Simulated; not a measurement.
# KTaO3: one atom moved over a plane

This session takes KTaO3 and sets out to map the energy of atom 1 (K) over a plane.

Computed with an electronic-structure code (DFT r2SCAN, scalar-relativistic, plane waves, PAW, unless a step's input says otherwise).

## 1. Starting point

The structure is cubic, space group Pm-3m (No. 221). Conventional cell: a = 3.988 Å, b = 3.988 Å, c = 3.988 Å, α = 90.00°, β = 90.00°, γ = 90.00°. Around K (site symmetry m-3m) lie 12 O at 2.82 Å. Around Ta (site symmetry m-3m) lie 6 O at 1.99 Å. O (site symmetry 4/mmm) has 2 Ta at 1.99 Å and 4 K at 2.82 Å in its first shell of neighbours.

As a file:

```
K Ta O
1.0
     3.98830    0.00000    0.00000
     0.00000    3.98830    0.00000
     0.00000    0.00000    3.98830
K Ta O
1 1 3
Direct
  0.50000 0.50000 0.50000
  0.00000 0.00000 0.00000
  0.50000 0.00000 0.00000
  0.00000 0.50000 0.00000
  0.00000 0.00000 0.50000
```

The cell is taken as given, not relaxed at this level.

## 2. The reference cell

The reference gives a free energy of -13199.3858 eV, pressure 0.30 GPa, largest force 0.000 eV/Å and gap on the mesh 2.63 eV. It was computed beforehand with the settings of the runs below.

## 3. The scan: one atom moved over a plane

Atom 1 (K) is moved by p along (1.000, 0.000, 0.000) and q along (0.000, 0.000, 1.000) (Å), all else fixed; its images in the other cells move with it. Points alike by symmetry are run once.

## 4. At p = -0.300, q = -0.300

input.yaml

```yaml
crystal:
  lattice:
    - [3.9883, 0.0, 0.0]
    - [0.0, 3.9883, 0.0]
    - [0.0, 0.0, 3.9883]
  atoms:
    - { symbol: K, position: [0.4247799814, 0.5, 0.4247799814] }
    - { symbol: Ta, position: [0.0, 0.0, 0.0] }
    - { symbol: O, position: [0.5, 0.0, 0.0] }
    - { symbol: O, position: [0.0, 0.5, 0.0] }
    - { symbol: O, position: [0.0, 0.0, 0.5] }
basis:
  ecutwfc: 500
kpoints:
  mp_grid: { grid: [6, 6, 6] }
hamiltonian:
  xc: r2scan
scf:
  occupations: { method: gaussian, width: 0.05 }
output:
  forces: true
  stress: true
  eigenvalues: true
```

Command:

```sh
dft run input.yaml --threads 1 --pin off --max-ram 2560MiB --backend cpu --events-out ev --progress --plain --runs-dir out
```

What it wrote, shortened:

```text
Warning: RAYON_NUM_THREADS=1 ignored (pool sized by the plan → 1); use --threads N
[...]
Pseudopotentials: kind: paw
Pseudopotential: K, paw, valence charge 9, recommended cutoff 500 eV (meta_gga), K.paw
Pseudopotential: Ta, paw, valence charge 13, recommended cutoff 500 eV (meta_gga), Ta.paw
Pseudopotential: O, paw, valence charge 6, recommended cutoff 500 eV (meta_gga), O.paw
Functional definition: r2SCAN
[...]
Crystal: 5 atoms, lattice volume = 63.440 Å³
Basis set: ecut = 500 eV, 1575 PW (Γ), exchange–correlation on 120×120×120 points (64 copies of the dense FFT grid, shifted against one another)
Bands: 25, of which v1, the nominal top of the filled ones, is band 20 counted from 1 (19 counted from 0)
Symmetry: 4 space group operations
Space group: Amm2 (ITA 38), of the structure as read, at distance tolerance 4.0e-5 Å
k-points: 52 of 216 (time reversal used)
[...]
SCF iter   1: F=—  HF=-13198.866157 eV  |F-HF|=—  |Δ(HF+E_count)|=         —  Δρ=1.02e-2  dr2=7.75e-2  dr2_τ=2.55e-1  ethr=1.77e-3  ⟨swp⟩=6.3  Hψ=6589  notcnv=0
[...]
SCF iter   8: F=-13198.938730 eV  HF=-13198.938730 eV  |F-HF|=5.28e-11  |Δ(HF+E_count)|=   7.87e-9  Δρ=2.17e-6  dr2=3.18e-9  dr2_τ=5.02e-10  ethr=2.50e-10  ⟨swp⟩=9.9  Hψ=5626  notcnv=0
[...]
SCF converged after 8 iterations
Free energy (F): -13198.938730 eV
[...]
E sigma→0 (E₀):  -13198.938730 eV
Fermi energy:    9.643054 eV
[...]
--- Forces (eV/Å), atoms counted from 1 ---
  atom   1  K      1.68945960     0.00000000     1.68945960
  atom   2  Ta    -0.81639072     0.00000000    -0.81639072
  atom   3  O     -0.22557361     0.00000000    -0.17491522
  atom   4  O     -0.47253938     0.00000000    -0.47253938
  atom   5  O     -0.17491522     0.00000000    -0.22557361
[...]
--- Stress (GPa, compression-positive) ---
        3.331131       0.000000       3.683079
        0.000000       3.871231       0.000000
        3.683079       0.000000       3.331131
  P = ⅓ Tr σ = 3.5112 GPa (35.112 kbar)
--- Band table (eV; the first three rows and the last of 52) ---
  k-point 0: bands = ["-60.9839", "-26.8036", "-26.8000", "-26.7837", "-19.8751", "-10.1768", "-9.5690", "-9.5283", "-2.7168", "-2.6837", "-2.5876", "5.7867", "5.9007", "5.9362", "7.1656", "7.2029", "7.2544", "7.6843", "7.7008", "7.7403", "10.9142", "11.0006", "11.0261", "15.5036", "15.5152"]
[...]
```

It took 20 s on 1 thread of Arm Neoverse V1, shared host; peak memory 0.44 GiB.

## 5. At p = -0.300, q = 0.000

Edit input.yaml of step 4 so:

```diff
@@ -6,3 +6,3 @@
   atoms:
-    - { symbol: K, position: [0.4247799814, 0.5, 0.4247799814] }
+    - { symbol: K, position: [0.4247799814, 0.5, 0.5] }
     - { symbol: Ta, position: [0.0, 0.0, 0.0] }
```

Command:

```sh
dft run input.yaml --threads 1 --pin off --max-ram 2560MiB --backend cpu --events-out ev --progress --plain --runs-dir out
```

What it wrote, shortened:

```text
[...]
SCF converged after 8 iterations
Free energy (F): -13199.185912 eV
[...]
E sigma→0 (E₀):  -13199.185912 eV
Fermi energy:    9.664138 eV
[...]
--- Forces (eV/Å), atoms counted from 1 ---
  atom   1  K      1.36410978     0.00000000     0.00000000
  atom   2  Ta    -0.72545061     0.00000000     0.00000000
  atom   3  O     -0.23233248    -0.00000000     0.00000000
  atom   4  O     -0.20315402     0.00000000     0.00000000
  atom   5  O     -0.20315402     0.00000000     0.00000000
[...]
--- Stress (GPa, compression-positive) ---
        1.195308       0.000000       0.000000
        0.000000       2.098105       0.000000
        0.000000       0.000000       2.098105
  P = ⅓ Tr σ = 1.7972 GPa (17.972 kbar)
--- Band table (eV; the first three rows and the last of 40) ---
  k-point 0: bands = ["-60.9554", "-26.7682", "-26.7682", "-26.7578", "-19.9130", "-10.1494", "-9.5200", "-9.4880", "-2.7270", "-2.7270", "-2.6508", "5.8705", "5.9096", "5.9096", "7.2503", "7.2589", "7.2589", "7.7337", "7.7337", "7.7355", "10.9519", "11.0333", "11.0333", "15.5401", "15.5476"]
[...]
```

Run time: 16 s. Hardware: 1 thread of Arm Neoverse V1, shared host; peak memory 0.43 GiB.

## 6. p = -0.300, q = -0.150

Edit input.yaml of step 5 so:

```diff
@@ -6,3 +6,3 @@
   atoms:
-    - { symbol: K, position: [0.4247799814, 0.5, 0.5] }
+    - { symbol: K, position: [0.4247799814, 0.5, 0.4623899907] }
     - { symbol: Ta, position: [0.0, 0.0, 0.0] }
@@ -23 +23,5 @@
   eigenvalues: true
+  write_density: true
+  write_potential: true
+  elf: true
+  volumetric_format: npy
```

Command:

```sh
dft run input.yaml --threads 1 --pin off --max-ram 2560MiB --backend cpu --events-out ev --progress --plain --runs-dir out
```

What it wrote, shortened:

```text
Warning: RAYON_NUM_THREADS=1 ignored (pool sized by the plan → 1); use --threads N
[...]
[... 5 set-up lines as earlier in the session ...]
[...]
Crystal: 5 atoms, lattice volume = 63.440 Å³
Basis set: ecut = 500 eV, 1575 PW (Γ), exchange–correlation on 120×120×120 points (64 copies of the dense FFT grid, shifted against one another)
Bands: 25, of which v1, the nominal top of the filled ones, is band 20 counted from 1 (19 counted from 0)
Symmetry: 2 space group operations
Space group: Pm (ITA 6), of the structure as read, at distance tolerance 4.0e-5 Å
k-points: 80 of 216 (time reversal used)
[...]
SCF iter   1: F=—  HF=-13199.054497 eV  |F-HF|=—  |Δ(HF+E_count)|=         —  Δρ=1.02e-2  dr2=7.64e-2  dr2_τ=2.52e-1  ethr=1.77e-3  ⟨swp⟩=6.3  Hψ=10127  notcnv=0
[...]
SCF iter   8: F=-13199.125313 eV  HF=-13199.125313 eV  |F-HF|=9.53e-10  |Δ(HF+E_count)|=   4.17e-9  Δρ=2.34e-6  dr2=3.62e-9  dr2_τ=4.83e-10  ethr=2.50e-10  ⟨swp⟩=13.3  Hψ=13915  notcnv=0
[...]
SCF converged after 8 iterations
Free energy (F): -13199.125313 eV
[...]
E sigma→0 (E₀):  -13199.125313 eV
Fermi energy:    9.657988 eV
[...]
--- Forces (eV/Å), atoms counted from 1 ---
  atom   1  K      1.44328829     0.00000000     0.81344006
  atom   2  Ta    -0.74801686     0.00000000    -0.41502531
  atom   3  O     -0.23106253     0.00000000    -0.07264283
  atom   4  O     -0.26821148     0.00000000    -0.21148313
  atom   5  O     -0.19599116     0.00000000    -0.11429001
[...]
--- Stress (GPa, compression-positive) ---
        1.714759       0.000000       1.787218
        0.000000       2.531491       0.000000
        1.787218       0.000000       2.421356
  P = ⅓ Tr σ = 2.2225 GPa (22.225 kbar)
--- Band table (eV; the first three rows and the last of 80) ---
[... band rows left out ...]
[...]
```

It took 40 s on 1 thread of Arm Neoverse V1, shared host; peak memory 0.47 GiB.

Density in a lattice plane of the grid's cell (edges 3.99 and 3.99 Å, at 0.000 of the third edge), which holds Ta and O.

Ten even steps from ' ' (0.02 e/Å³) to '@' (7.61 e/Å³):
```
++++++==--..  ..::--**%%%%%%**--::..  ..--==++++
**++++--::..    ..::--++++++--::..    ..::--++++
====--::..        ....::::::....        ..::--==
::::..                                      ..::
....                                            
......                                      ....
::::....                                  ....::
++++--::..                              ..::--++
%%%%++--..                              ..--++%%
@@@@**==..                              ..==**@@
%%%%++--..                              ..--++%%
++++--::..                              ..::--++
::::....                                  ....::
......                                      ....
....                                            
::::..                                      ..::
====--::..        ....::::::....        ..::--==
**++++--::..    ..::--++++++--::..    ..::--++++
++++++==--..  ..::--**%%@@%%**--::..  ..--==++++
--==++++--::....::==**@@@@@@**==::....::--++++==
```
Columns run along the first of these edges and rows up along the second, over one cell in 24 and 20 even steps from the bottom left corner. Atoms in the plane (fractional): Ta at (0.00, 0.00), O at (0.50, 0.00), O at (0.00, 0.50).

ELF in the same plane.

Values, 12 rows by 12 columns:
```
0.42 0.66 0.60 0.17 0.71 0.77 0.63 0.77 0.72 0.17 0.60 0.66
0.67 0.60 0.29 0.12 0.58 0.79 0.81 0.79 0.58 0.12 0.29 0.60
0.20 0.17 0.12 0.08 0.23 0.52 0.64 0.52 0.22 0.07 0.11 0.17
0.74 0.72 0.58 0.23 0.07 0.11 0.18 0.11 0.06 0.22 0.58 0.72
0.63 0.77 0.79 0.52 0.10 0.02 0.02 0.02 0.11 0.52 0.79 0.77
0.19 0.63 0.80 0.63 0.17 0.02 0.01 0.02 0.19 0.64 0.81 0.63
0.62 0.77 0.79 0.52 0.10 0.02 0.02 0.02 0.11 0.52 0.79 0.77
0.73 0.71 0.58 0.23 0.06 0.10 0.17 0.11 0.06 0.23 0.58 0.71
0.20 0.17 0.12 0.08 0.23 0.52 0.63 0.52 0.23 0.08 0.12 0.17
0.67 0.60 0.29 0.12 0.58 0.79 0.80 0.79 0.58 0.12 0.29 0.60
0.43 0.66 0.60 0.17 0.71 0.77 0.63 0.77 0.72 0.17 0.60 0.66
0.00 0.43 0.67 0.20 0.73 0.62 0.19 0.63 0.74 0.20 0.67 0.42
```
Columns run along the first of these edges and rows up along the second, over one cell in 12 and 12 even steps from the bottom left corner. Atoms in the plane (fractional): Ta at (0.00, 0.00), O at (0.50, 0.00), O at (0.00, 0.50).

Both are smooth fields of the valence electrons: close to the nuclei they are not physical.

Outside the cores ELF peaks at 0.83 in the shell around O, 0.6 Å from O.

## 7. At p = -0.150, q = 0.000

Edit input.yaml of step 6 so:

```diff
@@ -6,3 +6,3 @@
   atoms:
-    - { symbol: K, position: [0.4247799814, 0.5, 0.4623899907] }
+    - { symbol: K, position: [0.4623899907, 0.5, 0.5] }
     - { symbol: Ta, position: [0.0, 0.0, 0.0] }
@@ -23,5 +23 @@
   eigenvalues: true
-  write_density: true
-  write_potential: true
-  elf: true
-  volumetric_format: npy
```

Command:

```sh
dft run input.yaml --threads 1 --pin off --max-ram 2560MiB --backend cpu --events-out ev --progress --plain --runs-dir out
```

What it wrote, shortened:

```text
Warning: RAYON_NUM_THREADS=1 ignored (pool sized by the plan → 1); use --threads N
[...]
[... 5 set-up lines as earlier in the session ...]
[...]
Crystal: 5 atoms, lattice volume = 63.440 Å³
Basis set: ecut = 500 eV, 1575 PW (Γ), exchange–correlation on 120×120×120 points (64 copies of the dense FFT grid, shifted against one another)
Bands: 25, of which v1, the nominal top of the filled ones, is band 20 counted from 1 (19 counted from 0)
Symmetry: 8 space group operations
Space group: P4mm (ITA 99), of the structure as read, at distance tolerance 4.0e-5 Å
k-points: 40 of 216 (time reversal used)
[...]
SCF iter   1: F=—  HF=-13199.267957 eV  |F-HF|=—  |Δ(HF+E_count)|=         —  Δρ=1.01e-2  dr2=7.53e-2  dr2_τ=2.49e-1  ethr=1.77e-3  ⟨swp⟩=6.6  Hψ=5073  notcnv=0
[...]
SCF iter   7: F=-13199.336748 eV  HF=-13199.336748 eV  |F-HF|=5.15e-8  |Δ(HF+E_count)|=   6.12e-8  Δρ=1.14e-5  dr2=9.19e-8  dr2_τ=5.75e-9  ethr=2.50e-10  ⟨swp⟩=10.1  Hψ=4844  notcnv=0
[...]
SCF converged after 7 iterations
Free energy (F): -13199.336748 eV
[...]
E sigma→0 (E₀):  -13199.336748 eV
Fermi energy:    9.701284 eV
[...]
--- Forces (eV/Å), atoms counted from 1 ---
  atom   1  K      0.65839401     0.00000000     0.00000000
  atom   2  Ta    -0.36876325     0.00000000     0.00000000
  atom   3  O     -0.11780553    -0.00000000     0.00000000
  atom   4  O     -0.08592953     0.00000000     0.00000000
  atom   5  O     -0.08592953     0.00000000     0.00000000
[...]
--- Stress (GPa, compression-positive) ---
        0.533397       0.000000       0.000000
        0.000000       0.736853       0.000000
        0.000000       0.000000       0.736853
  P = ⅓ Tr σ = 0.6690 GPa (6.690 kbar)
--- Band table (eV; the first three rows and the last of 40) ---
[... band rows left out ...]
[...]
```

Wall time 15 s (1 thread of Arm Neoverse V1, shared host); peak memory 0.42 GiB.

## 8. Point p = -0.150, q = -0.150

Edit input.yaml of step 7 so:

```diff
@@ -6,3 +6,3 @@
   atoms:
-    - { symbol: K, position: [0.4623899907, 0.5, 0.5] }
+    - { symbol: K, position: [0.4623899907, 0.5, 0.4623899907] }
     - { symbol: Ta, position: [0.0, 0.0, 0.0] }
```

Command:

```sh
dft run input.yaml --threads 1 --pin off --max-ram 2560MiB --backend cpu --events-out ev --progress --plain --runs-dir out
```

What it wrote, shortened:

```text
Warning: RAYON_NUM_THREADS=1 ignored (pool sized by the plan → 1); use --threads N
[...]
[... 5 set-up lines as earlier in the session ...]
[...]
Crystal: 5 atoms, lattice volume = 63.440 Å³
Basis set: ecut = 500 eV, 1575 PW (Γ), exchange–correlation on 120×120×120 points (64 copies of the dense FFT grid, shifted against one another)
Bands: 25, of which v1, the nominal top of the filled ones, is band 20 counted from 1 (19 counted from 0)
[... 2 set-up lines as earlier in the session ...]
k-points: 52 of 216 (time reversal used)
[...]
SCF iter   1: F=—  HF=-13199.215579 eV  |F-HF|=—  |Δ(HF+E_count)|=         —  Δρ=1.01e-2  dr2=7.56e-2  dr2_τ=2.50e-1  ethr=1.77e-3  ⟨swp⟩=6.4  Hψ=6608  notcnv=0
[...]
SCF iter   7: F=-13199.284863 eV  HF=-13199.284863 eV  |F-HF|=4.97e-8  |Δ(HF+E_count)|=   1.04e-7  Δρ=1.16e-5  dr2=9.52e-8  dr2_τ=5.96e-9  ethr=2.50e-10  ⟨swp⟩=8.4  Hψ=6321  notcnv=0
[...]
SCF converged after 7 iterations
Free energy (F): -13199.284863 eV
[...]
E sigma→0 (E₀):  -13199.284863 eV
Fermi energy:    9.692346 eV
[...]
--- Forces (eV/Å), atoms counted from 1 ---
  atom   1  K      0.69629119     0.00000000     0.69629119
  atom   2  Ta    -0.38022559     0.00000000    -0.38022559
  atom   3  O     -0.11716700     0.00000000    -0.08258019
  atom   4  O     -0.11628722     0.00000000    -0.11628722
  atom   5  O     -0.08258019     0.00000000    -0.11716700
[...]
--- Stress (GPa, compression-positive) ---
        0.994241       0.000000       0.869756
        0.000000       1.175504       0.000000
        0.869756       0.000000       0.994241
  P = ⅓ Tr σ = 1.0547 GPa (10.547 kbar)
--- Band table (eV; the first three rows and the last of 52) ---
[... band rows left out ...]
[...]
```

Run time: 20 s. Hardware: 1 thread of Arm Neoverse V1, shared host; peak memory 0.44 GiB.

## 9. All points together

Energy above the undisturbed cell in eV/cell; points alike by symmetry are filled in, and a dash was not computed:

```
 p \ q  -0.300  -0.150  0.000  0.150  0.300
-0.300   0.447   0.260  0.200  0.260  0.447
-0.150   0.260   0.101  0.049  0.101  0.260
 0.000   0.200   0.049  0.000  0.049  0.200
 0.150   0.260   0.101  0.049  0.101  0.260
 0.300   0.447   0.260  0.200  0.260  0.447
```

Pressure in GPa:

| p \ q | -0.300 | -0.150 | 0.000 | 0.150 | 0.300 |
| --- | --- | --- | --- | --- | --- |
| -0.300 | 3.5 | 2.2 | 1.8 | 2.2 | 3.5 |
| -0.150 | 2.2 | 1.1 | 0.7 | 1.1 | 2.2 |
| 0.000 | 1.8 | 0.7 | 0.3 | 0.7 | 1.8 |
| 0.150 | 2.2 | 1.1 | 0.7 | 1.1 | 2.2 |
| 0.300 | 3.5 | 2.2 | 1.8 | 2.2 | 3.5 |

Gap on the mesh in eV:

```
 p \ q  -0.300  -0.150  0.000  0.150  0.300
-0.300    2.54    2.58   2.58   2.58   2.54
-0.150    2.58    2.61   2.62   2.61   2.58
 0.000    2.58    2.62   2.63   2.62   2.58
 0.150    2.58    2.61   2.62   2.61   2.58
 0.300    2.54    2.58   2.58   2.58   2.54
```

## 10. What came out

| quantity | value |
| --- | --- |
| highest point | 0.447 eV/cell at (p, q) = (-0.300, -0.300) |
| lowest point away from the origin | 0.049 eV/cell at (-0.150, 0.000) |

In words: The undisturbed cell is the lowest computed point. The gap on the mesh runs from 2.54 to 2.63 eV over the map. These runs have no spin-orbit coupling; with Ta it would split and shift bands.

These are semilocal Kohn-Sham gaps, which aren't the measured quantity. Such gaps usually fall short of the measured ones.
